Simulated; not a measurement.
# CH3F2OSc: a spread of methods and bases

Aim: run CH3F2OSc under a spread of inputs, and see what each costs and gives.

Computed with an electronic-structure code, Gaussian basis. Level: the settings change from run to run.

## Step 1: The geometry

An earlier PBE0-D4 in a triple-zeta def2 set relaxation fixed the geometry.

8 atoms, charge 0, spin multiplicity 1.

Atoms are counted from 1 here; the program's logs count them from 0.

Bond lengths: C1–O2 1.389 Å, C1–H6 1.096 Å, C1–H7 1.096 Å, C1–H8 1.096 Å, O2–Sc3 1.847 Å, Sc3–F4 1.852 Å, Sc3–F5 1.851 Å. Angles: O2–C1–H6 110.9°, O2–C1–H7 110.9°, O2–C1–H8 110.6°, H6–C1–H7 108.4°, H6–C1–H8 108.0°, H7–C1–H8 107.9°, C1–O2–Sc3 179.3°, O2–Sc3–F4 120.1°, O2–Sc3–F5 120.1°, F4–Sc3–F5 119.7°.

As a file:

```xyz
8
CH3F2OSc
C    -0.83814   -0.56326    1.07311
O    -0.04397   -0.04231    0.05993
Sc    1.00522    0.67106   -1.28280
F     1.16165   -0.20619   -2.90579
F     1.89080    2.27509   -1.01719
H    -1.17141    0.22713    1.75509
H    -1.72386   -1.05854    0.65948
H    -0.28028   -1.30297    1.65818
```

## Step 2: PBE/def2-mTZVP

Input file in.yaml:

```yaml
crystal:
  periodic: [false, false, false]
  atoms:
    - {symbol: C, position_ang: [-0.838143, -0.563263, 1.073114]}
    - {symbol: O, position_ang: [-0.043968, -0.042305, 0.059931]}
    - {symbol: Sc, position_ang: [1.005220, 0.671059, -1.282796]}
    - {symbol: F, position_ang: [1.161649, -0.206192, -2.905787]}
    - {symbol: F, position_ang: [1.890799, 2.275091, -1.017191]}
    - {symbol: H, position_ang: [-1.171408, 0.227127, 1.755086]}
    - {symbol: H, position_ang: [-1.723858, -1.058542, 0.659477]}
    - {symbol: H, position_ang: [-0.280280, -1.302974, 1.658176]}
basis:
  gaussian: {orbitals: def2-mTZVP}
hamiltonian: {xc: {name: PBE}}
output: {forces: true}
```

The run is started by

```sh
$ dft run in.yaml --threads 4 --pin off --events-out ev --progress --plain --max-ram 10444MiB
```

The log of the run:

```text
Functional definition: PBE
  name "PBE"
  cite "Perdew, Burke & Ernzerhof, Phys. Rev. Lett. 77, 3865 (1996) doi:10.1103/PhysRevLett.77.3865"
  parent pbe
  parameter kappa = 0.804
  parameter beta = 0.06672455060314922
  exchange = pbe_x(kappa = kappa, mu = beta*pi^2/3)
  correlation = pbe_c(beta = beta)
1176 factors; their error is unknown
mean field evaluation 1: about -29247.0916 eV, gradient 9.1e1 eV
mean field evaluation 2: about -28905.3756 eV, gradient 4.6e2 eV
mean field evaluation 4: about -29260.8665 eV, gradient 1.8e1 eV
mean field evaluation 8: about -29261.5524 eV, gradient 1.2e-1 eV
mean field evaluation 16: about -29261.4854 eV, gradient 3.2e-3 eV
mean field -29261.48539864 eV, -1075.3397542529 hartree, gradient 6.4e-5 eV, S^2 0.000000; 0 other end points of the search recorded, 0 dependent functions left out
the calculation of the forces begins
reference -29261.48544482 eV, -1075.3397559498 hartree; 28, 28 occupied and 95, 95 virtual orbitals, 1176 factors
Total energy: -29261.48544482 eV, -1075.3397559498 hartree
Atom 0 at    -0.838143    -0.563263     1.073114 Å, force    -0.134944    -0.070756     0.158449 eV/Å
Atom 1 at    -0.043968    -0.042305     0.059931 Å, force     0.070722     0.029173    -0.083081 eV/Å
Atom 2 at     1.005220     0.671059    -1.282796 Å, force     0.050874     0.031207    -0.058850 eV/Å
Atom 3 at     1.161649    -0.206192    -2.905787 Å, force     0.032459    -0.226147    -0.400717 eV/Å
Atom 4 at     1.890799     2.275091    -1.017191 Å, force     0.216916     0.400332     0.075141 eV/Å
Atom 5 at    -1.171408     0.227127     1.755086 Å, force    -0.106847     0.171778     0.203831 eV/Å
Atom 6 at    -1.723858    -1.058542     0.659477 Å, force    -0.237960    -0.140887    -0.065885 eV/Å
Atom 7 at    -0.280280    -1.302974     1.658176 Å, force     0.108781    -0.194699     0.171112 eV/Å
Dipole moment:    -0.293036    -0.208373     0.390929 e Å
```

Wall time 1.2 s (4 threads of Arm Neoverse V2, shared host); peak memory 0.41 GiB.

Largest force 0.461 eV/Å, dipole 2.55 D.

## Step 3: LC-wPBE/6-31G*

Set apart from the defaults: charge -1, multiplicity 2, restricted open-shell orbitals, density fitting with def2-universal-jkfit.

in.yaml, as its differences from that of step 2:

```diff
@@ -12,4 +12,5 @@
 basis:
-  gaussian: {orbitals: def2-mTZVP}
-hamiltonian: {xc: {name: PBE}}
-output: {forces: true}
+  gaussian: {orbitals: "6-31G*", fitting: {mean_field: def2-universal-jkfit}}
+total_charge: -1
+magnetization: {spin_polarized: false, initial_magnetization: 1}
+hamiltonian: {xc: {name: LC-wPBE}}
```

Launched as before.

The log of the run, cut to the lines that bear on the results:

```text
Functional definition: LC-wPBE
  name "LC-wPBE"
  cite "Vydrov & Scuseria, J. Chem. Phys. 125, 234109 (2006) doi:10.1063/1.2409292"
  cite "Heyd & Scuseria, J. Chem. Phys. 120, 7274 (2004) doi:10.1063/1.1668634"
  cite "Ernzerhof & Perdew, J. Chem. Phys. 109, 3313 (1998) doi:10.1063/1.476928"
  cite "Perdew, Burke & Ernzerhof, Phys. Rev. Lett. 77, 3865 (1996) doi:10.1103/PhysRevLett.77.3865"
  parent pbe
[...]
624 factors; integrals over basis functions are off by at most 8.8e-2 eV
624 factors; integrals over basis functions are off by at most 6.6e-5 eV
[...]
mean field -29261.42496130 eV, -1075.3375332214 hartree, gradient 4.0e-5 eV, S^2 0.750000; 2 other end points of the search recorded, 0 dependent functions left out
reference -29261.42496131 eV, -1075.3375332219 hartree; 29, 28 occupied and 73, 74 virtual orbitals, 624 factors
Total energy: -29261.42496131 eV, -1075.3375332219 hartree
```

Run time: 2.7 s. Hardware: 4 threads of Arm Neoverse V2, shared host; peak memory 0.41 GiB.

## Step 4: B97/def2-SVP

Set apart from the defaults: charge +1, multiplicity 2, coordinates scaled by 1.05.

Input file in.yaml:

```yaml
crystal:
  periodic: [false, false, false]
  atoms:
    - {symbol: C, position_ang: [-0.880050, -0.591427, 1.126770]}
    - {symbol: O, position_ang: [-0.046166, -0.044420, 0.062927]}
    - {symbol: Sc, position_ang: [1.055481, 0.704612, -1.346935]}
    - {symbol: F, position_ang: [1.219732, -0.216502, -3.051077]}
    - {symbol: F, position_ang: [1.985338, 2.388845, -1.068050]}
    - {symbol: H, position_ang: [-1.229979, 0.238483, 1.842840]}
    - {symbol: H, position_ang: [-1.810051, -1.111470, 0.692450]}
    - {symbol: H, position_ang: [-0.294294, -1.368123, 1.741085]}
basis:
  gaussian: {orbitals: def2-SVP}
total_charge: 1
magnetization: {spin_polarized: true, initial_magnetization: 1}
hamiltonian: {xc: {name: B97}}
output: {forces: true}
```

Launched as before.

The log of the run, cut to the lines that bear on the results:

```text
Functional definition: B97
  name "B97"
  cite "Becke, J. Chem. Phys. 107, 8554 (1997) doi:10.1063/1.475007"
[...]
      + integral(e_c_pw_opposite_spin*poly(b97_u_opposite, cos0, cos1, cos2))
1032 factors; integrals over basis functions are off by at most 8.8e-4 eV
[...]
mean field -29247.51390607 eV, -1074.8263113711 hartree, gradient 3.0e-6 eV, S^2 0.755673; 5 other end points of the search recorded, 0 dependent functions left out
[...]
reference -29247.51397488 eV, -1074.8263139000 hartree; 28, 27 occupied and 74, 75 virtual orbitals, 1032 factors
Total energy: -29247.51397488 eV, -1074.8263139000 hartree
Atom 0 at    -0.880050    -0.591427     1.126770 Å, force     1.625380    -0.837813    -0.369817 eV/Å
Atom 1 at    -0.046166    -0.044420     0.062927 Å, force    -2.840960    -1.513041     3.303449 eV/Å
Atom 2 at     1.055481     0.704612    -1.346935 Å, force     2.962094     2.030512    -3.823604 eV/Å
Atom 3 at     1.219732    -0.216502    -3.051077 Å, force    -0.375987     1.458112     2.955635 eV/Å
Atom 4 at     1.985338     2.388845    -1.068050 Å, force    -1.648501    -2.863325    -0.329219 eV/Å
Atom 5 at    -1.229979     0.238483     1.842840 Å, force     0.130332    -0.318386    -0.956435 eV/Å
Atom 6 at    -1.810051    -1.111470     0.692450 Å, force     0.647518     0.952373     0.069696 eV/Å
Atom 7 at    -0.294294    -1.368123     1.741085 Å, force    -0.499876     1.091568    -0.849705 eV/Å
Dipole moment:    -1.053108    -0.666227     1.313452 e Å
```

It took 12 s on 4 threads of Arm Neoverse V2, shared host; peak memory 0.45 GiB.

Largest force 5.246 eV/Å, ⟨S²⟩ 0.756.

## Step 5: PBEsol/cc-pVTZ

Set apart from the defaults: atoms shaken by 0.03 Å, finite nuclei, D4 dispersion, relativity set to none.

Input file in.yaml:

```yaml
crystal:
  periodic: [false, false, false]
  atoms:
    - {symbol: C, position_ang: [-0.845124, -0.556600, 1.069508]}
    - {symbol: O, position_ang: [-0.043666, 0.001498, 0.041814]}
    - {symbol: Sc, position_ang: [1.016182, 0.640210, -1.281411]}
    - {symbol: F, position_ang: [1.154838, -0.188564, -2.907095]}
    - {symbol: F, position_ang: [1.920128, 2.295171, -1.013738]}
    - {symbol: H, position_ang: [-1.164082, 0.265669, 1.737117]}
    - {symbol: H, position_ang: [-1.745233, -1.098456, 0.687727]}
    - {symbol: H, position_ang: [-0.268641, -1.309655, 1.658330]}
basis:
  gaussian: {orbitals: cc-pVTZ, nuclear_model: gaussian}
hamiltonian: {xc: {name: PBEsol}, dispersion: d4, pseudopotentials: {relativity: none}}
```

Launched as before.

The log of the run:

```text
Functional definition: PBEsol
  name "PBEsol"
  cite "Perdew et al., Phys. Rev. Lett. 100, 136406 (2008) doi:10.1103/PhysRevLett.100.136406"
  cite "Perdew, Burke & Ernzerhof, Phys. Rev. Lett. 77, 3865 (1996) doi:10.1103/PhysRevLett.77.3865"
  parent pbesol
  exchange = pbesol_x
  correlation = pbesol_c
1250 factors; their error is unknown
mean field evaluation 1: about -29198.6915 eV, gradient 8.2e1 eV
mean field evaluation 2: about -28984.8584 eV, gradient 3.5e2 eV
mean field evaluation 4: about -29209.6120 eV, gradient 1.8e1 eV
mean field evaluation 8: about -29210.1964 eV, gradient 2.4e-1 eV
mean field evaluation 16: about -29210.1568 eV, gradient 2.0e-4 eV
mean field -29210.15679319 eV, -1073.4534627944 hartree, gradient 4.3e-5 eV, S^2 0.000000; 0 other end points of the search recorded, 0 dependent functions left out
reference -29210.15686828 eV, -1073.4534655539 hartree; 28, 28 occupied and 202, 202 virtual orbitals, 1250 factors
Total energy: -29210.19704417 eV, -1073.4549419906 hartree
```

Wall time 1.9 s (4 threads of Arm Neoverse V2, shared host); peak memory 0.41 GiB.

## Step 6: PBE/def2-TZVPD

This run has charge -1, multiplicity 2, coordinates scaled by 1.05, D3(BJ) dispersion.

Input file in.yaml:

```yaml
crystal:
  periodic: [false, false, false]
  atoms:
    - {symbol: C, position_ang: [-0.880050, -0.591427, 1.126770]}
    - {symbol: O, position_ang: [-0.046166, -0.044420, 0.062927]}
    - {symbol: Sc, position_ang: [1.055481, 0.704612, -1.346935]}
    - {symbol: F, position_ang: [1.219732, -0.216502, -3.051077]}
    - {symbol: F, position_ang: [1.985338, 2.388845, -1.068050]}
    - {symbol: H, position_ang: [-1.229979, 0.238483, 1.842840]}
    - {symbol: H, position_ang: [-1.810051, -1.111470, 0.692450]}
    - {symbol: H, position_ang: [-0.294294, -1.368123, 1.741085]}
basis:
  gaussian: {orbitals: def2-TZVPD}
total_charge: -1
magnetization: {spin_polarized: true, initial_magnetization: 1}
hamiltonian: {xc: {name: PBE}, dispersion: d3bj}
output: {forces: true}
```

The command is unchanged.

The log of the run, cut to the lines that bear on the results:

```text
Functional definition: PBE
  name "PBE"
  cite "Perdew, Burke & Ernzerhof, Phys. Rev. Lett. 77, 3865 (1996) doi:10.1103/PhysRevLett.77.3865"
  parent pbe
[...]
1376 factors; their error is unknown
[...]
mean field -29262.58246964 eV, -1075.3800708685 hartree, gradient 5.2e-5 eV, S^2 0.751054; 4 other end points of the search recorded, 0 dependent functions left out
[...]
reference -29262.58253355 eV, -1075.3800732170 hartree; 29, 28 occupied and 203, 204 virtual orbitals, 1376 factors
Total energy: -29262.68909986 eV, -1075.3839894567 hartree
Atom 0 at    -0.880050    -0.591427     1.126770 Å, force     0.693552     0.408789    -0.840857 eV/Å
Atom 1 at    -0.046166    -0.044420     0.062927 Å, force    -1.190553    -0.774478     1.512348 eV/Å
Atom 2 at     1.055481     0.704612    -1.346935 Å, force    -0.020457    -0.014472     0.029389 eV/Å
Atom 3 at     1.219732    -0.216502    -3.051077 Å, force    -0.014749     0.182452     0.291640 eV/Å
Atom 4 at     1.985338     2.388845    -1.068050 Å, force    -0.155949    -0.298251    -0.074395 eV/Å
Atom 5 at    -1.229979     0.238483     1.842840 Å, force     0.341144    -0.846046    -0.737057 eV/Å
Atom 6 at    -1.810051    -1.111470     0.692450 Å, force     0.936870     0.548124     0.443993 eV/Å
Atom 7 at    -0.294294    -1.368123     1.741085 Å, force    -0.589857     0.793881    -0.625061 eV/Å
Dipole moment:    -0.407480    -0.262577     0.508062 e Å
```

Wall time 7.5 s (4 threads of Arm Neoverse V2, shared host); peak memory 0.47 GiB.

Largest force 2.075 eV/Å, ⟨S²⟩ 0.751.

(Part 1 of 2 ends here.)
